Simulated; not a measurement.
Nudged elastic band run: Si₁₂O₂₂F, charge -1

Input file:

```yaml
crystal:
  lattice:
    - [-2.4814, 4.297911, 5.436]
    - [4.9628, 0.0, 5.436]
    - [4.9628, 8.595822, 0.0]
  atoms:
    - { symbol: Si, position: [0.07603108, 0.55565824, 0.96126839] }
    - { symbol: Si, position: [0.39707466, 0.93240735, 0.02984389] }
    - { symbol: Si, position: [-0.00400126, -0.01291134, 0.26535827] }
    - { symbol: O, position: [0.30749835, 0.46862582, 0.96196044] }
    - { symbol: O, position: [0.17628557, 0.02398945, 0.11465867] }
    - { symbol: O, position: [0.93202996, 0.50133959, 0.12417511] }
    - { symbol: O, position: [0.55790378, 0.31192317, 0.12537602] }
    - { symbol: O, position: [0.94091356, 0.17379196, 0.33629882] }
    - { symbol: O, position: [0.55689024, 0.97139253, 0.08911314] }
    - { symbol: Si, position: [0.10509399, 0.51366549, 0.41616176] }
    - { symbol: Si, position: [0.42372999, 0.9545571, 0.52887077] }
    - { symbol: Si, position: [0.00201675, -0.01812806, 0.76439942] }
    - { symbol: F, position: [0.30038956, 0.56060028, 0.57218742] }
    - { symbol: O, position: [0.19662198, -0.02039693, 0.62619886] }
    - { symbol: O, position: [0.95061617, 0.48873015, 0.59574054] }
    - { symbol: O, position: [0.59886898, 0.33196903, 0.66461876] }
    - { symbol: O, position: [0.94034302, 0.1765966, 0.8237045] }
    - { symbol: O, position: [0.53989739, 1.07197822, 0.57025797] }
    - { symbol: Si, position: [0.58826672, 0.07666885, 0.19603423] }
    - { symbol: Si, position: [0.89401148, 0.42085001, 0.30788566] }
    - { symbol: Si, position: [0.53320901, 0.52599134, 0.53769015] }
    - { symbol: O, position: [0.81008156, 0.98864991, 0.21143127] }
    - { symbol: O, position: [0.64672917, 0.49317816, 0.37550782] }
    - { symbol: O, position: [0.42952771, 0.03030845, 0.3552974] }
    - { symbol: O, position: [0.05254118, 0.77186345, 0.37087234] }
    - { symbol: O, position: [0.54842364, 0.72587195, 0.56210718] }
    - { symbol: Si, position: [0.59906814, 0.10061287, 0.70220487] }
    - { symbol: Si, position: [0.90306456, 0.41783647, 0.77094596] }
    - { symbol: Si, position: [0.49392312, 0.49944998, -0.00398306] }
    - { symbol: O, position: [0.8179323, 0.96947431, 0.71499954] }
    - { symbol: O, position: [0.67477803, 0.51409529, 0.84895253] }
    - { symbol: O, position: [0.43387408, 0.04051585, 0.85429971] }
    - { symbol: O, position: [0.04346619, 0.79461228, 0.90103222] }
    - { symbol: O, position: [0.43193921, 0.69834097, 0.05094042] }
    - { symbol: O, position: [0.03708591, 0.47171772, 0.84609081] }
total_charge: -1
basis:
  ecutwfc: 500.0
kpoints:
  mp_grid: { grid: [2, 2, 1] }
hamiltonian:
  xc: r2scan
  pseudopotentials: { kind: paw, paw: { folder: soft_1 } }
scf:
  occupations: { method: gaussian, width: 0.05 }
  lower_state_search: "off"
neb:
  images: 5
  f_tol: 0.05
  initial_path: idpp
  max_iterations: 36
  final_atoms:
    - { symbol: Si, position: [0.0826383, 0.57051561, 0.95391782] }
    - { symbol: Si, position: [0.42644803, 0.92037728, 0.04832283] }
    - { symbol: Si, position: [0.02361925, 0.00461308, 0.28161486] }
    - { symbol: O, position: [0.30698172, 0.48180201, 0.97057848] }
    - { symbol: O, position: [0.20845323, 0.01988057, 0.13367631] }
    - { symbol: O, position: [0.91531257, 0.49940686, 0.10175878] }
    - { symbol: O, position: [0.57612586, 0.30039947, 0.11739065] }
    - { symbol: O, position: [0.96319677, 0.20933946, 0.33489542] }
    - { symbol: O, position: [0.59094331, 0.94052135, 0.11486588] }
    - { symbol: Si, position: [0.14995879, 0.55278109, 0.43517801] }
    - { symbol: Si, position: [0.42534046, 0.91499243, 0.53725513] }
    - { symbol: Si, position: [0.00850757, -0.00301102, 0.76695738] }
    - { symbol: F, position: [-0.13601397, 0.60858751, 0.32909562] }
    - { symbol: O, position: [0.1994866, -0.01068198, 0.62748707] }
    - { symbol: O, position: [0.96349362, 0.50268027, 0.5939821] }
    - { symbol: O, position: [0.54587953, 0.30929211, 0.63698305] }
    - { symbol: O, position: [0.9572588, 0.19129311, 0.82517099] }
    - { symbol: O, position: [0.5664538, 0.95480781, 0.61330583] }
    - { symbol: Si, position: [0.61598798, 0.07156324, 0.20815059] }
    - { symbol: Si, position: [0.84005884, 0.4346647, 0.28084695] }
    - { symbol: Si, position: [0.44718339, 0.49430662, 0.51183528] }
    - { symbol: O, position: [0.83718901, 1.00601583, 0.22787364] }
    - { symbol: O, position: [0.60676326, 0.44973043, 0.35259731] }
    - { symbol: O, position: [0.45568528, 0.04516009, 0.36704961] }
    - { symbol: O, position: [0.08380635, 0.81268535, 0.40723095] }
    - { symbol: O, position: [0.48573224, 0.68514677, 0.54216517] }
    - { symbol: Si, position: [0.59704528, 0.07573008, 0.7089482] }
    - { symbol: Si, position: [0.91342157, 0.43243278, 0.7690082] }
    - { symbol: Si, position: [0.50431429, 0.49888517, -0.00069692] }
    - { symbol: O, position: [0.82437596, 0.99088239, 0.71758322] }
    - { symbol: O, position: [0.68209796, 0.51877296, 0.8482472] }
    - { symbol: O, position: [0.45520988, 0.03641993, 0.87565181] }
    - { symbol: O, position: [0.04649661, 0.80954212, 0.90611724] }
    - { symbol: O, position: [0.4551513, 0.6892923, 0.06184104] }
    - { symbol: O, position: [0.05881297, 0.49898939, 0.82625533] }
  order_check: true
```

Launched with:

```bash
$ dft run input.yaml --threads 4 --pin off --max-ram 10240MiB --backend cpu --events-out ev --progress --plain --runs-dir out
```

Output, in part (warnings, iteration lines):

```
NEB end point (image 0): max|allowed force component| = 1.744e-2 eV/Å (the criterion of neb.relax_end_points is 1.000e-2)
NEB end point (image 6): max|allowed force component| = 2.749e-2 eV/Å (the criterion of neb.relax_end_points is 1.000e-2)
NEB iter   1: max|band force component| = 6.625e0 eV/Å  barrier→ = 6.0105 eV  barrier← = 5.8860 eV  Δτ_max = 0.2000 Å  (84 SCF iters)
NEB iter   2: max|band force component| = 7.057e0 eV/Å  barrier→ = 4.1693 eV  barrier← = 4.0448 eV  Δτ_max = 0.1989 Å  (49 SCF iters)
NEB iter   3: max|band force component| = 3.846e0 eV/Å  barrier→ = 2.4210 eV  barrier← = 2.2965 eV  Δτ_max = 0.2000 Å  (47 SCF iters)
NEB iter   4: max|band force component| = 3.878e0 eV/Å  barrier→ = 1.1140 eV  barrier← = 0.9895 eV  Δτ_max = 0.0992 Å  (45 SCF iters)
NEB iter   5: max|band force component| = 2.193e0 eV/Å  barrier→ = 0.7819 eV  barrier← = 0.6573 eV  Δτ_max = 0.1985 Å  (42 SCF iters)
NEB iter   6: max|band force component| = 9.177e-1 eV/Å  barrier→ = 0.5193 eV  barrier← = 0.3948 eV  Δτ_max = 0.1497 Å  (43 SCF iters)
NEB iter   7: max|band force component| = 7.751e-1 eV/Å  barrier→ = 0.3860 eV  barrier← = 0.2615 eV  Δτ_max = 0.0907 Å  (42 SCF iters)
NEB iter   8: max|band force component| = 8.616e-1 eV/Å  barrier→ = 0.3466 eV  barrier← = 0.2221 eV  CI = image 1  Δτ_max = 0.2000 Å  (40 SCF iters)
[... lines left out ...]
Error: NEB band did not converge after 36 iterations: max|band force component| = 5.41e0 eV/Å (threshold 5.0e-2); raise `neb.max_iterations` in a new run, which can start from the last band evaluated (`neb.initial_path`, with `crystal.atoms` and `neb.final_atoms` set to its first and last images), …
```

The run ended unconverged. The band didn't meet its force threshold, so its energies are provisional: the largest band force was still 5.41 eV/Å, and over the last iterations the top moved between 0.61 and 0.88 eV. Neighbouring images lie up to 3.7 Å apart, so the band is torn or far too coarse. Inner images lie below an end point, which means an intermediate or an end that isn't the lowest structure nearby. Limits of this set-up: coarse k mesh, no spin, though dangling bonds at a vacancy may carry it, a small cell, in which the defect meets its images, a typed lattice constant that wasn't relaxed here, charged cell in a uniform background, uncorrected.

Final band (atoms are numbered from 1 in the order of the input):

```
image  path coordinate (Å)  energy (eV)  Si10–Si20 (Å)  F13–Si21 (Å)  Si10–Si21 (Å)
    0                 0.00         0.00           2.52          1.58           3.77
    1                 3.68         0.80           2.74          2.04           2.54
    2                 5.15        -0.18           2.66          2.75           2.50
    3                 6.63        -0.21           3.23          2.94           2.38
    4                 8.10         0.88           3.82          3.53           2.44
    5                 9.55         0.23           3.81          3.60           2.42
    6                11.00         0.12           3.58          3.20           2.42
```

Time of the run: 85 min on 4 threads of Arm Neoverse V1, with other jobs on the host, peak memory 6 GiB.
